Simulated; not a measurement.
**TaH (singlet): RKS PBE0, RPA-PBE over a scan of the distance Ta1–H2, def2-SVP**

Aim: run TaH (singlet) with these functionals over a scan of the distance Ta1–H2, and hold them against the top wave-function level at the same points.

Method: def2-SVP, all electrons in the functionals, frozen cores in the correlation of double hybrids and RPA; program: unnamed code, Gaussian basis.

Plan: RKS PBE0, RPA-PBE, at 1.421 Å; 1.609 Å; 1.752 Å; 1.945 Å; 2.107 Å; 2.464 Å; 2.781 Å; 3.254 Å; 3.847 Å; 4.658 Å; 5.972 Å.

24 further runs of the same task are left out: 2 for a known fault of the program, 18 that didn't finish, 4 set aside as unsound or not needed.

**1. The system**

The geometry derives from a PBE0/def2-TZVP stationary point (not a proven minimum). One bond is set to the value named and the two fragments are kept rigid. No spin-orbit coupling is included. Elements past krypton take def2 core potentials.

2 atoms, charge 0, spin multiplicity 1.

Atoms are counted from 1 here; the program's logs count them from 0.

Bond lengths: Ta1–H2 1.752 Å.

No dispersion term is added.

The geometry shown and the zero of energy belong to the point 1.752 Å. The yardstick, FCI, and other wave-function levels (R restricted, U unrestricted, valence and pair active spaces) come from earlier runs.

**2. RKS PBE0, 1.421 Å**

in.yaml

```yaml
crystal:
  periodic: [false, false, false]
  atoms:
    - {symbol: Ta, position_ang: [0.000000, 0.000000, 0.000000]}
    - {symbol: H, position_ang: [0.000000, 0.000000, 1.421000]}
basis:
  gaussian: {orbitals: def2-SVP}
hamiltonian: {xc: {name: PBE0}}
```

Started as:

```sh
$ dft run in.yaml --threads 1 --pin off --events-out ev --progress --plain --max-ram 2393MiB
```

The program printed:

```text
Functional definition: PBE0
  name "PBE0"
  cite "Adamo & Barone, J. Chem. Phys. 110, 6158 (1999) doi:10.1063/1.478522"
  cite "Perdew, Burke & Ernzerhof, Phys. Rev. Lett. 77, 3865 (1996) doi:10.1103/PhysRevLett.77.3865"
  parent pbe
  parameter a = 0.25
  parameter kappa = 0.804
  parameter beta = 0.06672455060314922
  exchange = (1 - a)*pbe_x(kappa = kappa, mu = beta*pi^2/3) + a*exact_x
  correlation = pbe_c(beta = beta)
388 factors; their error is unknown
mean field evaluation 1: about -1558.1080 eV, gradient 2.0e1 eV
mean field evaluation 2: about -1558.3994 eV, gradient 2.1e1 eV
mean field evaluation 4: about -1559.5825 eV, gradient 8.7e-1 eV
mean field evaluation 8: about -1559.6782 eV, gradient 5.6e-2 eV
mean field evaluation 16: about -1559.6782 eV, gradient 2.4e-3 eV
mean field evaluation 32: about -1559.6775 eV, gradient 1.2e-1 eV
mean field -1559.67821595 eV, -57.3171172481 hartree, gradient 2.8e-6 eV, S^2 0.000000; 2 other end points of the search recorded, 0 dependent functions left out
reference -1559.67823913 eV, -57.3171181002 hartree; 7, 7 occupied and 30, 30 virtual orbitals, 388 factors
Total energy: -1559.67823913 eV, -57.3171181002 hartree
```

Wall time 1.6 s (1 thread of Arm Neoverse V2, shared host).

**3. RKS PBE0, 1.609 Å**

in.yaml

```yaml
crystal:
  periodic: [false, false, false]
  atoms:
    - {symbol: Ta, position_ang: [0.000000, 0.000000, 0.000000]}
    - {symbol: H, position_ang: [0.000000, 0.000000, 1.609000]}
basis:
  gaussian: {orbitals: def2-SVP}
hamiltonian: {xc: {name: PBE0}}
```

The command is unchanged.

The program printed, shortened:

```text
Functional definition: PBE0
  name "PBE0"
  cite "Adamo & Barone, J. Chem. Phys. 110, 6158 (1999) doi:10.1063/1.478522"
  cite "Perdew, Burke & Ernzerhof, Phys. Rev. Lett. 77, 3865 (1996) doi:10.1103/PhysRevLett.77.3865"
  parent pbe
[...]
388 factors; their error is unknown
[...]
mean field -1560.56937126 eV, -57.3498666018 hartree, gradient 3.6e-6 eV, S^2 0.000000; 4 other end points of the search recorded, 0 dependent functions left out
reference -1560.56939472 eV, -57.3498674642 hartree; 7, 7 occupied and 30, 30 virtual orbitals, 388 factors
Total energy: -1560.56939472 eV, -57.3498674642 hartree
```

Run time: 6.5 s. Hardware: 1 thread of Arm Neoverse V2, shared host.

**4. RKS PBE0, 1.752 Å**

in.yaml

```yaml
crystal:
  periodic: [false, false, false]
  atoms:
    - {symbol: Ta, position_ang: [0.000000, 0.000000, 0.000000]}
    - {symbol: H, position_ang: [0.000000, 0.000000, 1.751800]}
basis:
  gaussian: {orbitals: def2-SVP}
hamiltonian: {xc: {name: PBE0}}
```

Launched as before.

The program printed:

```text
Functional definition: PBE0
  name "PBE0"
  cite "Adamo & Barone, J. Chem. Phys. 110, 6158 (1999) doi:10.1063/1.478522"
  cite "Perdew, Burke & Ernzerhof, Phys. Rev. Lett. 77, 3865 (1996) doi:10.1103/PhysRevLett.77.3865"
  parent pbe
  parameter a = 0.25
  parameter kappa = 0.804
  parameter beta = 0.06672455060314922
  exchange = (1 - a)*pbe_x(kappa = kappa, mu = beta*pi^2/3) + a*exact_x
  correlation = pbe_c(beta = beta)
388 factors; their error is unknown
mean field evaluation 1: about -1559.4354 eV, gradient 1.6e1 eV
mean field evaluation 2: about -1559.7343 eV, gradient 1.6e1 eV
mean field evaluation 4: about -1560.5314 eV, gradient 1.0e0 eV
mean field evaluation 8: about -1560.6324 eV, gradient 6.3e-2 eV
mean field evaluation 16: about -1560.6325 eV, gradient 1.8e-3 eV
mean field evaluation 32: about -1560.7797 eV, gradient 4.4e-1 eV
mean field -1560.73223655 eV, -57.3558517910 hartree, gradient 8.3e-6 eV, S^2 0.000000; 2 other end points of the search recorded, 0 dependent functions left out
reference -1560.73225978 eV, -57.3558526444 hartree; 7, 7 occupied and 30, 30 virtual orbitals, 388 factors
Total energy: -1560.73225978 eV, -57.3558526444 hartree
```

Wall time 2.9 s (1 thread of Arm Neoverse V2, shared host).

**5. RKS PBE0, 1.945 Å**

in.yaml

```yaml
crystal:
  periodic: [false, false, false]
  atoms:
    - {symbol: Ta, position_ang: [0.000000, 0.000000, 0.000000]}
    - {symbol: H, position_ang: [0.000000, 0.000000, 1.945000]}
basis:
  gaussian: {orbitals: def2-SVP}
hamiltonian: {xc: {name: PBE0}}
```

The command is unchanged.

The program printed:

```text
Functional definition: PBE0
  name "PBE0"
  cite "Adamo & Barone, J. Chem. Phys. 110, 6158 (1999) doi:10.1063/1.478522"
  cite "Perdew, Burke & Ernzerhof, Phys. Rev. Lett. 77, 3865 (1996) doi:10.1103/PhysRevLett.77.3865"
  parent pbe
  parameter a = 0.25
  parameter kappa = 0.804
  parameter beta = 0.06672455060314922
  exchange = (1 - a)*pbe_x(kappa = kappa, mu = beta*pi^2/3) + a*exact_x
  correlation = pbe_c(beta = beta)
388 factors; their error is unknown
mean field evaluation 1: about -1559.3053 eV, gradient 1.4e1 eV
mean field evaluation 2: about -1559.4537 eV, gradient 1.6e1 eV
mean field evaluation 4: about -1560.2888 eV, gradient 1.2e0 eV
mean field evaluation 8: about -1560.2984 eV, gradient 2.2e-2 eV
mean field evaluation 16: about -1560.3926 eV, gradient 1.2e-3 eV
mean field evaluation 32: about -1560.5845 eV, gradient 8.5e-3 eV
mean field -1560.52524542 eV, -57.3482450071 hartree, gradient 2.3e-6 eV, S^2 0.000000; 2 other end points of the search recorded, 0 dependent functions left out
reference -1560.52526809 eV, -57.3482458405 hartree; 7, 7 occupied and 30, 30 virtual orbitals, 388 factors
Total energy: -1560.52526809 eV, -57.3482458405 hartree
```

Wall time 2.5 s (1 thread of Arm Neoverse V2, shared host).

From 1.752 Å: +20.0 kJ/mol.

**6. RKS PBE0, 2.107 Å**

in.yaml

```yaml
crystal:
  periodic: [false, false, false]
  atoms:
    - {symbol: Ta, position_ang: [0.000000, 0.000000, 0.000000]}
    - {symbol: H, position_ang: [0.000000, 0.000000, 2.107000]}
basis:
  gaussian: {orbitals: def2-SVP}
hamiltonian: {xc: {name: PBE0}}
```

The command is unchanged.

The program printed:

```text
Functional definition: PBE0
  name "PBE0"
  cite "Adamo & Barone, J. Chem. Phys. 110, 6158 (1999) doi:10.1063/1.478522"
  cite "Perdew, Burke & Ernzerhof, Phys. Rev. Lett. 77, 3865 (1996) doi:10.1103/PhysRevLett.77.3865"
  parent pbe
  parameter a = 0.25
  parameter kappa = 0.804
  parameter beta = 0.06672455060314922
  exchange = (1 - a)*pbe_x(kappa = kappa, mu = beta*pi^2/3) + a*exact_x
  correlation = pbe_c(beta = beta)
388 factors; their error is unknown
mean field evaluation 1: about -1558.9482 eV, gradient 1.3e1 eV
mean field evaluation 2: about -1558.6985 eV, gradient 1.8e1 eV
mean field evaluation 4: about -1559.9294 eV, gradient 1.4e0 eV
mean field evaluation 8: about -1560.0343 eV, gradient 2.5e-1 eV
mean field evaluation 16: about -1560.0344 eV, gradient 1.3e-5 eV
mean field evaluation 32: about -1560.2251 eV, gradient 1.8e-1 eV
mean field -1560.16462475 eV, -57.3349924419 hartree, gradient 2.4e-6 eV, S^2 0.000000; 4 other end points of the search recorded, 0 dependent functions left out
reference -1560.16464727 eV, -57.3349932696 hartree; 7, 7 occupied and 30, 30 virtual orbitals, 388 factors
Total energy: -1560.16464727 eV, -57.3349932696 hartree
```

Wall time 2.6 s (1 thread of Arm Neoverse V2, shared host).

From 1.752 Å: +54.8 kJ/mol.

**7. RKS PBE0, 2.464 Å**

in.yaml

```yaml
crystal:
  periodic: [false, false, false]
  atoms:
    - {symbol: Ta, position_ang: [0.000000, 0.000000, 0.000000]}
    - {symbol: H, position_ang: [0.000000, 0.000000, 2.464000]}
basis:
  gaussian: {orbitals: def2-SVP}
hamiltonian: {xc: {name: PBE0}}
```

Launched as before.

The program printed, shortened:

```text
Functional definition: PBE0
  name "PBE0"
  cite "Adamo & Barone, J. Chem. Phys. 110, 6158 (1999) doi:10.1063/1.478522"
  cite "Perdew, Burke & Ernzerhof, Phys. Rev. Lett. 77, 3865 (1996) doi:10.1103/PhysRevLett.77.3865"
  parent pbe
[...]
388 factors; their error is unknown
[...]
mean field -1559.21088876 eV, -57.2999432910 hartree, gradient 2.5e-6 eV, S^2 0.000000; 5 other end points of the search recorded, 0 dependent functions left out
reference -1559.21091147 eV, -57.2999441254 hartree; 7, 7 occupied and 30, 30 virtual orbitals, 388 factors
Total energy: -1559.21091147 eV, -57.2999441254 hartree
```

It took 2.8 s on 1 thread of Arm Neoverse V2, shared host.

From 1.752 Å: +146.8 kJ/mol.

**8. RKS PBE0, 2.781 Å**

in.yaml

```yaml
crystal:
  periodic: [false, false, false]
  atoms:
    - {symbol: Ta, position_ang: [0.000000, 0.000000, 0.000000]}
    - {symbol: H, position_ang: [0.000000, 0.000000, 2.781000]}
basis:
  gaussian: {orbitals: def2-SVP}
hamiltonian: {xc: {name: PBE0}}
```

Launched as before.

The program printed, shortened:

```text
Functional definition: PBE0
  name "PBE0"
  cite "Adamo & Barone, J. Chem. Phys. 110, 6158 (1999) doi:10.1063/1.478522"
  cite "Perdew, Burke & Ernzerhof, Phys. Rev. Lett. 77, 3865 (1996) doi:10.1103/PhysRevLett.77.3865"
  parent pbe
[...]
388 factors; their error is unknown
[...]
mean field -1558.43134207 eV, -57.2712954785 hartree, gradient 2.3e-6 eV, S^2 0.000000; 4 other end points of the search recorded, 0 dependent functions left out
reference -1558.43136522 eV, -57.2712963293 hartree; 7, 7 occupied and 30, 30 virtual orbitals, 388 factors
Total energy: -1558.43136522 eV, -57.2712963293 hartree
```

Run time: 3.4 s. Hardware: 1 thread of Arm Neoverse V2, shared host.

From 1.752 Å: +222.0 kJ/mol.

**9. RKS PBE0, 3.254 Å**

in.yaml

```yaml
crystal:
  periodic: [false, false, false]
  atoms:
    - {symbol: Ta, position_ang: [0.000000, 0.000000, 0.000000]}
    - {symbol: H, position_ang: [0.000000, 0.000000, 3.254000]}
basis:
  gaussian: {orbitals: def2-SVP}
hamiltonian: {xc: {name: PBE0}}
```

The command is unchanged.

The program printed, shortened:

```text
Functional definition: PBE0
  name "PBE0"
  cite "Adamo & Barone, J. Chem. Phys. 110, 6158 (1999) doi:10.1063/1.478522"
  cite "Perdew, Burke & Ernzerhof, Phys. Rev. Lett. 77, 3865 (1996) doi:10.1103/PhysRevLett.77.3865"
  parent pbe
[...]
388 factors; their error is unknown
[...]
mean field -1557.55284232 eV, -57.2390112082 hartree, gradient 3.4e-6 eV, S^2 0.000000; 8 other end points of the search recorded, 0 dependent functions left out
reference -1557.55286636 eV, -57.2390120916 hartree; 7, 7 occupied and 30, 30 virtual orbitals, 388 factors
Total energy: -1557.55286636 eV, -57.2390120916 hartree
```

Wall time 9 s (1 thread of Arm Neoverse V2, shared host).

From 1.752 Å: +306.8 kJ/mol.

**10. RKS PBE0, 3.847 Å**

in.yaml

```yaml
crystal:
  periodic: [false, false, false]
  atoms:
    - {symbol: Ta, position_ang: [0.000000, 0.000000, 0.000000]}
    - {symbol: H, position_ang: [0.000000, 0.000000, 3.847000]}
basis:
  gaussian: {orbitals: def2-SVP}
hamiltonian: {xc: {name: PBE0}}
```

Launched as before.

The program printed:

```text
Functional definition: PBE0
  name "PBE0"
  cite "Adamo & Barone, J. Chem. Phys. 110, 6158 (1999) doi:10.1063/1.478522"
  cite "Perdew, Burke & Ernzerhof, Phys. Rev. Lett. 77, 3865 (1996) doi:10.1103/PhysRevLett.77.3865"
  parent pbe
  parameter a = 0.25
  parameter kappa = 0.804
  parameter beta = 0.06672455060314922
  exchange = (1 - a)*pbe_x(kappa = kappa, mu = beta*pi^2/3) + a*exact_x
  correlation = pbe_c(beta = beta)
388 factors; their error is unknown
mean field evaluation 1: about -1551.9190 eV, gradient 1.9e1 eV
mean field evaluation 2: about -1539.6447 eV, gradient 4.0e1 eV
mean field evaluation 4: about -1551.5725 eV, gradient 2.2e1 eV
mean field evaluation 8: about -1556.7864 eV, gradient 5.7e-2 eV
mean field evaluation 16: about -1556.8748 eV, gradient 1.9e-5 eV
mean field evaluation 32: about -1556.8811 eV, gradient 1.6e-1 eV
mean field -1556.88139669 eV, -57.2143360363 hartree, gradient 6.5e-7 eV, S^2 0.000000; 4 other end points of the search recorded, 0 dependent functions left out
reference -1556.88142125 eV, -57.2143369389 hartree; 7, 7 occupied and 30, 30 virtual orbitals, 388 factors
Total energy: -1556.88142125 eV, -57.2143369389 hartree
```

It took 4.2 s on 1 thread of Arm Neoverse V2, shared host.

From 1.752 Å: +371.5 kJ/mol.

**11. RKS PBE0, 4.658 Å**

in.yaml

```yaml
crystal:
  periodic: [false, false, false]
  atoms:
    - {symbol: Ta, position_ang: [0.000000, 0.000000, 0.000000]}
    - {symbol: H, position_ang: [0.000000, 0.000000, 4.658000]}
basis:
  gaussian: {orbitals: def2-SVP}
hamiltonian: {xc: {name: PBE0}}
```

The command is unchanged.

The program printed, shortened:

```text
Functional definition: PBE0
  name "PBE0"
  cite "Adamo & Barone, J. Chem. Phys. 110, 6158 (1999) doi:10.1063/1.478522"
  cite "Perdew, Burke & Ernzerhof, Phys. Rev. Lett. 77, 3865 (1996) doi:10.1103/PhysRevLett.77.3865"
  parent pbe
[...]
388 factors; their error is unknown
[...]
mean field -1556.40892315 eV, -57.1969729537 hartree, gradient 1.2e-6 eV, S^2 0.000000; 6 other end points of the search recorded, 0 dependent functions left out
reference -1556.40894887 eV, -57.1969738991 hartree; 7, 7 occupied and 30, 30 virtual orbitals, 388 factors
Total energy: -1556.40894887 eV, -57.1969738991 hartree
```

It took 4.6 s on 1 thread of Arm Neoverse V2, shared host.

From 1.752 Å: +417.1 kJ/mol.

**12. RKS PBE0, 5.972 Å**

in.yaml

```yaml
crystal:
  periodic: [false, false, false]
  atoms:
    - {symbol: Ta, position_ang: [0.000000, 0.000000, 0.000000]}
    - {symbol: H, position_ang: [0.000000, 0.000000, 5.972000]}
basis:
  gaussian: {orbitals: def2-SVP}
hamiltonian: {xc: {name: PBE0}}
```

The command is unchanged.

The program printed, shortened:

```text
Functional definition: PBE0
  name "PBE0"
  cite "Adamo & Barone, J. Chem. Phys. 110, 6158 (1999) doi:10.1063/1.478522"
  cite "Perdew, Burke & Ernzerhof, Phys. Rev. Lett. 77, 3865 (1996) doi:10.1103/PhysRevLett.77.3865"
  parent pbe
[...]
388 factors; their error is unknown
[...]
mean field -1556.11238916 eV, -57.1860755308 hartree, gradient 2.7e-6 eV, S^2 0.000000; 4 other end points of the search recorded, 0 dependent functions left out
reference -1556.11241727 eV, -57.1860765636 hartree; 7, 7 occupied and 30, 30 virtual orbitals, 388 factors
Total energy: -1556.11241727 eV, -57.1860765636 hartree
```

Wall time 7 s (1 thread of Arm Neoverse V2, shared host).

From 1.752 Å: +445.7 kJ/mol.

**13. RPA-PBE, 1.421 Å**

in.yaml

```yaml
crystal:
  periodic: [false, false, false]
  atoms:
    - {symbol: Ta, position_ang: [0.000000, 0.000000, 0.000000]}
    - {symbol: H, position_ang: [0.000000, 0.000000, 1.421000]}
basis:
  gaussian: {orbitals: def2-SVP}
magnetization: {spin_polarized: true, initial_magnetization: 0}
hamiltonian: {xc: {name: PBE}}
correlation: {method: rpa, electrons: outside_noble_gas}
```

The command is unchanged.

The program printed, shortened:

```text
Functional definition: PBE
  name "PBE"
  cite "Perdew, Burke & Ernzerhof, Phys. Rev. Lett. 77, 3865 (1996) doi:10.1103/PhysRevLett.77.3865"
  parent pbe
[...]
370 factors; integrals over basis functions are off by at most 7.8e-4 eV
[...]
mean field -1561.76970954 eV, -57.3939782202 hartree, gradient 1.6e-7 eV, S^2 1.408119; 18 other end points of the search recorded, 0 dependent functions left out
4 core orbitals not correlated: weight in the atoms' cores, before any rotation towards them, 0.999 or more for the frozen orbitals, at most 0.001 for the correlated occupied ones
reference -1544.43692066 eV, -56.7570099771 hartree; 3, 3 occupied and 30, 30 virtual orbitals, 370 factors
Total energy: -1549.36674322 eV, -56.9381776147 hartree
```

It took 17 s on 1 thread of Arm Neoverse V2, shared host.

From the report: ⟨S²⟩ of the determinant 1.408 (pure singlet: 0.00). The determinant is far from a pure spin state, so its energy mixes those of several spin states (harmless only where they are near-degenerate, as at dissociation).

**14. RPA-PBE, 1.609 Å**

Changes to in.yaml since step 13:

```diff
@@ -4,3 +4,3 @@
     - {symbol: Ta, position_ang: [0.000000, 0.000000, 0.000000]}
-    - {symbol: H, position_ang: [0.000000, 0.000000, 1.421000]}
+    - {symbol: H, position_ang: [0.000000, 0.000000, 1.609000]}
 basis:
```

Launched as before.

The program printed, shortened:

```text
Functional definition: PBE
  name "PBE"
  cite "Perdew, Burke & Ernzerhof, Phys. Rev. Lett. 77, 3865 (1996) doi:10.1103/PhysRevLett.77.3865"
  parent pbe
[...]
370 factors; integrals over basis functions are off by at most 9.6e-4 eV
[...]
mean field -1562.72203115 eV, -57.4289753938 hartree, gradient 2.2e-6 eV, S^2 1.438915; 23 other end points of the search recorded, 0 dependent functions left out
4 core orbitals not correlated: weight in the atoms' cores, before any rotation towards them, 0.999 or more for the frozen orbitals, at most 0.000 for the correlated occupied ones
reference -1545.46085191 eV, -56.7946387567 hartree; 3, 3 occupied and 30, 30 virtual orbitals, 370 factors
Total energy: -1550.40634250 eV, -56.9763821837 hartree
```

Run time: 19 s. Hardware: 1 thread of Arm Neoverse V2, shared host.

From the report: ⟨S²⟩ of the determinant 1.439 (pure singlet: 0.00). The determinant is far from a pure spin state, so its energy mixes those of several spin states (harmless only where they are near-degenerate, as at dissociation).

**15. RPA-PBE, 1.752 Å**

Changes to in.yaml since step 14:

```diff
@@ -4,3 +4,3 @@
     - {symbol: Ta, position_ang: [0.000000, 0.000000, 0.000000]}
-    - {symbol: H, position_ang: [0.000000, 0.000000, 1.609000]}
+    - {symbol: H, position_ang: [0.000000, 0.000000, 1.751800]}
 basis:
```

Launched as before.

The program printed, shortened:

```text
Functional definition: PBE
  name "PBE"
  cite "Perdew, Burke & Ernzerhof, Phys. Rev. Lett. 77, 3865 (1996) doi:10.1103/PhysRevLett.77.3865"
  parent pbe
[...]
372 factors; integrals over basis functions are off by at most 1.1e-3 eV
[...]
mean field -1562.88021405 eV, -57.4347885080 hartree, gradient 1.8e-7 eV, S^2 1.463459; 22 other end points of the search recorded, 0 dependent functions left out
4 core orbitals not correlated: weight in the atoms' cores, before any rotation towards them, 1.000 or more for the frozen orbitals, at most 0.000 for the correlated occupied ones
reference -1545.63990963 eV, -56.8012190067 hartree; 3, 3 occupied and 30, 30 virtual orbitals, 372 factors
Total energy: -1550.59817060 eV, -56.9834317363 hartree
```

Wall time 24 s (1 thread of Arm Neoverse V2, shared host).

From the report: ⟨S²⟩ of the determinant 1.463 (pure singlet: 0.00). The determinant is far from a pure spin state, so its energy mixes those of several spin states (harmless only where they are near-degenerate, as at dissociation).

**16. RPA-PBE, 1.945 Å**

Changes to in.yaml since step 15:

```diff
@@ -4,3 +4,3 @@
     - {symbol: Ta, position_ang: [0.000000, 0.000000, 0.000000]}
-    - {symbol: H, position_ang: [0.000000, 0.000000, 1.751800]}
+    - {symbol: H, position_ang: [0.000000, 0.000000, 1.945000]}
 basis:
```

Launched as before.

The program printed, shortened:

```text
Functional definition: PBE
  name "PBE"
  cite "Perdew, Burke & Ernzerhof, Phys. Rev. Lett. 77, 3865 (1996) doi:10.1103/PhysRevLett.77.3865"
  parent pbe
[...]
370 factors; integrals over basis functions are off by at most 1.5e-3 eV
[...]
mean field -1562.70342584 eV, -57.4282916610 hartree, gradient 4.1e-7 eV, S^2 1.496440; 9 other end points of the search recorded, 0 dependent functions left out
4 core orbitals not correlated: weight in the atoms' cores, before any rotation towards them, 1.000 or more for the frozen orbitals, at most 0.000 for the correlated occupied ones
reference -1545.44891021 eV, -56.7941999072 hartree; 3, 3 occupied and 30, 30 virtual orbitals, 370 factors
Total energy: -1550.44103108 eV, -56.9776569655 hartree
```

It took 17 s on 1 thread of Arm Neoverse V2, shared host.

From the report: ⟨S²⟩ of the determinant 1.496 (pure singlet: 0.00). The determinant is far from a pure spin state, so its energy mixes those of several spin states (harmless only where they are near-degenerate, as at dissociation).

From 1.752 Å: +15.2 kJ/mol.

**17. RPA-PBE, 2.107 Å**

Changes to in.yaml since step 16:

```diff
@@ -4,3 +4,3 @@
     - {symbol: Ta, position_ang: [0.000000, 0.000000, 0.000000]}
-    - {symbol: H, position_ang: [0.000000, 0.000000, 1.945000]}
+    - {symbol: H, position_ang: [0.000000, 0.000000, 2.107000]}
 basis:
```

Same command.

The program printed, shortened:

```text
Functional definition: PBE
  name "PBE"
  cite "Perdew, Burke & Ernzerhof, Phys. Rev. Lett. 77, 3865 (1996) doi:10.1103/PhysRevLett.77.3865"
  parent pbe
[...]
370 factors; integrals over basis functions are off by at most 1.8e-3 eV
[...]
mean field -1562.38819558 eV, -57.4167071629 hartree, gradient 8.7e-8 eV, S^2 1.522086; 8 other end points of the search recorded, 0 dependent functions left out
4 core orbitals not correlated: weight in the atoms' cores, before any rotation towards them, 1.000 or more for the frozen orbitals, at most 0.000 for the correlated occupied ones
reference -1545.08955293 eV, -56.7809937710 hartree; 3, 3 occupied and 30, 30 virtual orbitals, 370 factors
Total energy: -1550.13308319 eV, -56.9663400892 hartree
```

It took 16 s on 1 thread of Arm Neoverse V2, shared host.

From the report: ⟨S²⟩ of the determinant 1.522 (pure singlet: 0.00). The determinant is far from a pure spin state, so its energy mixes those of several spin states (harmless only where they are near-degenerate, as at dissociation).

From 1.752 Å: +44.9 kJ/mol.

[end of part 1 of 2]
